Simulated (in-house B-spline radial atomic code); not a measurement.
**Zr³⁺: ionisation energy by several methods**

How far do functionals differ on the ionisation energy of Zr³⁺? Each run solves Zr³⁺ and then the next ion ([Ar] 3d10 4s2 4p6).

Method: scalar-relativistic (X2C), several functionals, spin-polarised, exact exchange averaged over the configuration; spherical all-electron atom at the radial basis limit. Code: in-house B-spline radial atomic code version 1.

### 1 Starting point

| Item | Value |
| --- | --- |
| element | zirconium (Z = 40) |
| charge | +3 |
| electrons | 37 |
| configuration | [Kr] 4d1 |
| nucleus | Fermi, rms radius 4.269 fm |

Outer shells as boxes (Hund's rule):

[Kr] 4d1
```
[Kr] core
4d [↑ ][  ][  ][  ][  ]
```

Where spins are not typed, each open shell is filled with up spins first.

### 2 M06-2X

Settings, as recorded:

```ini
Z = 40
electrons = 37.0
configuration = [Kr] 4d1
hamiltonian = x2c
method = m062x
spin_polarised = True
nucleus = fermi
rms_radius = 4.2694
mass_number = 90
atomic_mass = 89.904698755
speed_of_light = 137.035999084
exact_exchange = averaged over the configuration
```

On the command line:

```bash
$ python run_scf.py task.json out
```

The settings of every run stand in task.json; they run in order.

### 3 CAM-B3LYP

Changes to the settings of step 2:

```diff
@@ -4,3 +4,3 @@
 hamiltonian = x2c
-method = m062x
+method = camb3lyp
 spin_polarised = True
```

### 4 r2SCAN0

Changes to the settings of step 3:

```diff
@@ -4,3 +4,3 @@
 hamiltonian = x2c
-method = camb3lyp
+method = r2scan0
 spin_polarised = True
```

### 5 LC-ωPBE

Changes to the settings of step 4:

```diff
@@ -4,3 +4,3 @@
 hamiltonian = x2c
-method = r2scan0
+method = lc_wpbe
 spin_polarised = True
```

### 6 PBE0

Changes to the settings of step 5:

```diff
@@ -4,3 +4,3 @@
 hamiltonian = x2c
-method = lc_wpbe
+method = pbe0
 spin_polarised = True
```

### 7 BHandHLYP

Changes to the settings of step 6:

```diff
@@ -4,3 +4,3 @@
 hamiltonian = x2c
-method = pbe0
+method = bhandhlyp
 spin_polarised = True
```

Q: The tabulated ionisation energy is 34.4184 ± 6e-05 eV (measured; NIST Atomic Spectra Database). What does each method give, and which comes nearest?

**Answer**, as computed:

| method | rung | total energy (hartree) | ΔSCF (eV) | −ε highest (eV) | ΔSCF less tabulated (eV) |
| --- | --- | --- | --- | --- | --- |
| M06-2X | global hybrid | -3596.9763 | 34.468 | 31.876 (4d up) | +0.050 |
| r2SCAN0 | global hybrid | -3596.6704 | 34.044 | 29.915 (4d up) | -0.375 |
| PBE0 | global hybrid | -3596.3839 | 34.418 | 30.139 (4d up) | -0.000 |
| BHandHLYP | global hybrid | -3596.7136 | 34.319 | 31.527 (4d up) | -0.100 |
| CAM-B3LYP | range-separated hybrid | -3596.9065 | 34.489 | 31.626 (4d up) | +0.071 |
| LC-ωPBE | range-separated hybrid | -3596.3346 | 34.451 | 33.092 (4d up) | +0.033 |

Against the tabulated ionisation energy, 34.4184 ± 6e-05 eV (measured; NIST Atomic Spectra Database), the best here is PBE0 (-0.000 eV) and the worst r2SCAN0 (-0.375 eV, or 1.1 %). Relativistic terms that these runs lack can be as large as the gaps between close methods, so the nearest may be so by luck. Spin-orbit coupling is left out. Open shells are averaged (over orientations, and over spins where the run is restricted), while tables refer to the lowest levels.

**Sources of the measured values.**

NIST Atomic Spectra Database reports: ionisation energy of Zr³⁺ 34.4184 eV.

Time and hardware: 6 timed runs behind this took 0.52 to 2.9 s of wall time each (median 1.3 s), on one thread (processor not recorded).
